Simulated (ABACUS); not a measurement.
TiClO under changes of volume

One of the cells (17.144 Å³/atom); the others are scaled copies at fixed shape and fractional positions:

```
Ti Cl O
1.0
     3.38000    0.00000    0.00000
     0.00000    3.79000    0.00000
     0.00000    0.00000    8.03000
Ti Cl O
2 2 2
Cartesian
  1.6900 0.0000 7.0503
  0.0000 1.8950 0.9797
  0.0000 0.0000 5.4604
  1.6900 1.8950 2.5696
  0.0000 0.0000 0.5220
  1.6900 1.8950 7.5080
```

```yaml
Program: ABACUS 3.10.1
Functional: PBEsol
Potentials_or_basis: PseudoDojo NC SR 0.4.1 PBEsol standard
Cutoff: 1143 eV
Density_cutoff: 4572 eV
Basis: plane waves
k_mesh: 8 × 7 × 4
Occupations: fermi-dirac, width 0.05 eV
Spin: no spin polarisation
```

```csv
volume (Å³/atom),energy over the lowest point (meV/atom),pressure (GPa),largest force (eV/Å)
16.116,11.50,5.4,1.889
16.459,?,?,?
16.801,0.00,0.2,1.873
17.144,2.07,-2.0,1.862
17.487,8.64,-4.0,1.851
17.830,19.26,-5.8,1.838
18.173,33.53,-7.4,1.823
```

Q: What does the run at 16.459 Å³/atom give?

A: Energy over the lowest point 2.96 meV/atom; pressure 2.7 GPa; largest force 1.882 eV/Å.

Worked out: A Birch-Murnaghan fit of order 3 (a polynomial in V^(-2/3)) to the other rows has its minimum at 16.83 Å³/atom with B0 = V·E''(V) = 114 GPa and B' = 4.3 at fixed shape and positions, which overstates the stiffness. It gives 2.95 meV/atom at 16.459 Å³/atom, against the run's 2.96, and -dE/dV = 2.6 GPa, against 2.7.

Energies are extrapolated to zero smearing.

Caveats: there are fewer bands than atomic start orbitals, so a level may be missed at k points of high symmetry; the cell's inner coordinates are idealised or old, which leaves forces on the atoms; this functional lacks dispersion, which binds the layers, so the pressure and a relaxed spacing across them are unreliable (some runs).

Run times: 7 timed runs behind this (PBEsol equation of state; inputs of 6 atoms) took 66 to 79 s of wall time each (median 73 s), on 4 MPI ranks of Intel Xeon 6975P-C (Granite Rapids). Launch command: `OMP_NUM_THREADS=1 mpirun -np 4 abacus > log`. The hosts were shared with other jobs, which can slow a run.
